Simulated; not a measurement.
# NbMo3S8: further runs on a relaxed guess, part 2 of 2

This session takes a relaxed cell of NbMo3S8 and sets out to get its elastic tensor and see how the gap depends on the level of theory.

DFT PBE, scalar-relativistic, plane waves, PAW. The steps go on from the part before.

### 3 The same geometry with r2SCAN

The input, input.yaml:

```yaml
crystal:
  lattice:
    - [3.2558921928, 0.0, 0.0]
    - [-1.6279460964, 2.819685351, 0.0]
    - [0.0, 0.0, 26.6869616448]
  atoms:
    - { symbol: Nb, position: [0.0, 0.0, 0.0] }
    - { symbol: Mo, position: [0.0, 0.0, 0.7497043735] }
    - { symbol: Mo, position: [0.0, 0.0, 0.2502956265] }
    - { symbol: Mo, position: [0.0, 0.0, 0.5] }
    - { symbol: S, position: [0.3333333333, 0.6666666667, 0.8077541455] }
    - { symbol: S, position: [0.3333333333, 0.6666666667, 0.0597238882] }
    - { symbol: S, position: [0.3333333333, 0.6666666667, 0.3083973988] }
    - { symbol: S, position: [0.3333333333, 0.6666666667, 0.5580773679] }
    - { symbol: S, position: [0.6666666667, 0.3333333333, 0.9402761118] }
    - { symbol: S, position: [0.6666666667, 0.3333333333, 0.1922458545] }
    - { symbol: S, position: [0.6666666667, 0.3333333333, 0.4419226321] }
    - { symbol: S, position: [0.6666666667, 0.3333333333, 0.6916026012] }
basis:
  ecutwfc: 500
kpoints:
  mp_grid: { grid: [12, 12, 2] }
  band_path:
    path:
      - [[0.0, 0.0, 0.0], [0.5, 0.0, 0.0], [0.33333333, 0.33333333, 0.0], [0.0, 0.0, 0.0], [0.0, 0.0, 0.5], [0.5, 0.0, 0.5], [0.33333333, 0.33333333, 0.5], [0.0, 0.0, 0.5]]
      - [[0.5, 0.0, 0.5], [0.5, 0.0, 0.0]]
      - [[0.33333333, 0.33333333, 0.5], [0.33333333, 0.33333333, 0.0]]
    npoints: 10
hamiltonian:
  xc: r2scan
scf:
  occupations: { method: gaussian, width: 0.1 }
  n_extra_bands: 30
output:
  forces: true
  stress: true
  eigenvalues: true
  populations: true
  dos: { projected: true, de: 0.02, nscf_kmesh: { grid: [15, 15, 3] } }
  bader: false
  write_density: true
  write_potential: true
  elf: true
  volumetric_format: npy
```

Started as:

```console
$ dft run input.yaml --threads 4 --pin off --max-ram 8192MiB --backend cpu --events-out ev --progress --plain --runs-dir out
```

The log of the run (excerpt; [...] marks lines left out):

```text
Warning: RAYON_NUM_THREADS=4 ignored (pool sized by the plan → 4); use --threads N
scf.n_extra_bands = 30 over 52 filled bands (N_el = 103.0): the run solves 82 bands
[...]
Pseudopotentials: kind: paw
Pseudopotential: Nb, paw, valence charge 13, recommended cutoff 500 eV (meta_gga), Nb.paw
Pseudopotential: Mo, paw, valence charge 14, recommended cutoff 500 eV (meta_gga), Mo.paw
Pseudopotential: S, paw, valence charge 6, recommended cutoff 500 eV (meta_gga), S.paw
Functional definition: r2SCAN
[...]
Crystal: 12 atoms, lattice volume = 245.002 Å³
Basis set: ecut = 500 eV, 6127 PW (Γ), exchange–correlation on 96×96×800 points (64 copies of the dense FFT grid, shifted against one another)
Bands: 82, of which v1, the nominal top of the filled ones, is band 52 counted from 1 (51 counted from 0)
Symmetry: 12 space group operations
[...]
  atom   3  Mo     0.00000000    -0.00000000     0.00270329
  atom   4  Mo     0.00000000    -0.00000000     0.00000000
  atom   5  S      0.00000000    -0.00000000    -0.21703413
  atom   6  S      0.00000000     0.00000000    -0.18696647
  atom   7  S      0.00000000    -0.00000000    -0.22070512
  atom   8  S      0.00000000    -0.00000000    -0.22003333
[...]
--- Stress (GPa, compression-positive) ---
       -0.125371       0.000000       0.000000
        0.000000      -0.125371       0.000000
        0.000000       0.000000      -2.588527
  P = ⅓ Tr σ = -0.9464 GPa (-9.464 kbar)
--- Band table (eV; the first three rows and the last of 38) ---
[...]
--- Löwdin populations: 12 sites ---
  site symbol       q [e]
     0     Nb     12.5515
     1     Mo     13.5562
     2     Mo     13.5562
     3     Mo     13.5567
     4      S      6.1222
     5      S      6.1360
     6      S      6.1260
     7      S      6.1255
     8      S      6.1360
     9      S      6.1222
    10      S      6.1255
    11      S      6.1260
  spilling = 0.007378 (of n_electrons = 103.000000)
```

Run time: 2.2 min. Hardware: 4 threads of Intel Xeon at 2.50GHz (Skylake/Cascade Lake), shared host; peak memory 2.1 GiB.

Per atom:

| atom | Löwdin electrons |
| --- | --- |
| Nb1 | 12.55 |
| Mo2 | 13.56 |
| Mo3 | 13.56 |
| Mo4 | 13.56 |
| S5 | 6.12 |
| S6 | 6.14 |
| S7 | 6.13 |
| S8 | 6.13 |
| S9 | 6.14 |
| S10 | 6.12 |
| S11 | 6.13 |
| S12 | 6.13 |

The Löwdin counts miss 0.76 of the 103 electrons, which the atomic orbitals do not span, so they are no charges.

From bands.tsv, the levels nearest the Fermi level at the path's corners, in eV from the Fermi level:

```tsv
point	band 49	band 50	band 51	band 52	band 53	band 54	band 55	band 56
Γ	-0.51	-0.49	-0.49	-0.48	-0.48	-0.48	-0.34	-0.25
M	-1.83	-1.81	-1.51	-1.22	0.89	0.89	0.89	1.71
K	0.50	0.50	0.59	0.59	0.63	0.63	0.63	0.69
Γ	-0.51	-0.49	-0.49	-0.48	-0.48	-0.48	-0.34	-0.25
A	-0.51	-0.51	-0.49	-0.49	-0.48	-0.48	-0.28	-0.25
L	-1.83	-1.80	-1.51	-1.22	0.89	0.89	0.89	1.71
H	0.50	0.50	0.59	0.59	0.63	0.63	0.63	0.69
A	-0.51	-0.51	-0.49	-0.49	-0.48	-0.48	-0.28	-0.25
L	-1.83	-1.80	-1.51	-1.22	0.89	0.89	0.89	1.71
M	-1.83	-1.81	-1.51	-1.22	0.89	0.89	0.89	1.71
H	0.50	0.50	0.59	0.59	0.63	0.63	0.63	0.69
K	0.50	0.50	0.59	0.59	0.63	0.63	0.63	0.69
```

Counts of states by energy window (eV from the Fermi level), total and by projection:

```
from  to  total  Nb 4d  Mo 4d  S 3p
  -6  -5  10.81   0.71   2.45  6.98
  -5  -4  13.35   0.65   3.89  7.90
  -4  -3   8.65   0.92   1.40  5.80
  -3  -2   9.15   0.37   1.32  7.02
  -2  -1   4.38   0.24   1.63  2.36
  -1   0   5.08   0.65   2.41  1.86
   0   1   8.96   0.81   4.92  3.03
   1   2   6.00   1.09   3.34  1.32
   2   3   6.14   1.32   2.18  2.05
   3   4   7.50   1.22   2.36  3.14
   4   5   3.45   0.61   0.96  1.24
   5   6   1.40   0.33   0.05  0.28
```

Below -6 eV lie 52 or so more states.

Density in a lattice plane of the grid's cell (edges 3.26 and 26.69 Å, at 0.000 of the third edge), which holds Nb and Mo.

Ten even steps from ' ' (0.02 e/Å³) to '@' (6.27 e/Å³):
```
            
            
            
            
@@**      **
            
            
            
            
@@##      ##
            
            
            
            
@@**      **
            
            
            
            
****      **
```
Columns run along the first of these edges and rows up along the second, over one cell in 6 and 20 even steps from the bottom left corner. Atoms in the plane (fractional): Nb at (0.00, 0.00), Mo at (0.00, 0.75), Mo at (0.00, 0.25), Mo at (0.00, 0.50).

ELF in the same plane.

Values, 12 rows by 6 columns:
```
0.04 0.17 0.65 0.78 0.65 0.17
0.03 0.14 0.61 0.76 0.61 0.14
0.28 0.74 0.19 0.28 0.19 0.74
0.04 0.14 0.62 0.77 0.62 0.14
0.03 0.14 0.62 0.77 0.62 0.14
0.22 0.74 0.20 0.27 0.20 0.74
0.03 0.14 0.62 0.77 0.62 0.14
0.04 0.14 0.62 0.77 0.62 0.14
0.28 0.74 0.19 0.28 0.19 0.74
0.03 0.14 0.61 0.76 0.61 0.14
0.04 0.17 0.65 0.78 0.65 0.17
0.04 0.76 0.19 0.23 0.19 0.76
```
Columns run along the first of these edges and rows up along the second, over one cell in 6 and 12 even steps from the bottom left corner. Atoms in the plane (fractional): Nb at (0.00, 0.00), Mo at (0.00, 0.75), Mo at (0.00, 0.25), Mo at (0.00, 0.50).

Both are smooth fields of the valence electrons: close to the nuclei they are not physical.

Outside the cores ELF peaks at 0.95 beside S, off the lines to its neighbours, 0.9 Å from S; 0.86 in the shell around S, 0.8 Å from S; 0.85 on the S–Mo line, 0.8 Å from S.

### 4 Comparison of the levels of theory

| level | gap (eV) | pressure (GPa) | CPU time | against the first |
| --- | --- | --- | --- | --- |
| PBE | 0.00 | 0.0 | 4.4 min | × 1 |
| r2SCAN | 0.00 | -0.9 | 8.6 min | × 2 |

All at the geometry relaxed with the first.

### 5 Results

What follows sums up all 2 parts.

| quantity | value |
| --- | --- |
| gap (r2SCAN) | none (metal) |
| states at the Fermi level (r2SCAN) | 5.41 per eV per cell |

**Reading.** All levels find a metal. At this fixed cell r2SCAN gives -0.9 GPa, so it would relax to a smaller volume. Spin polarisation is off in the runs that give these values; a magnetic solution could lie lower.
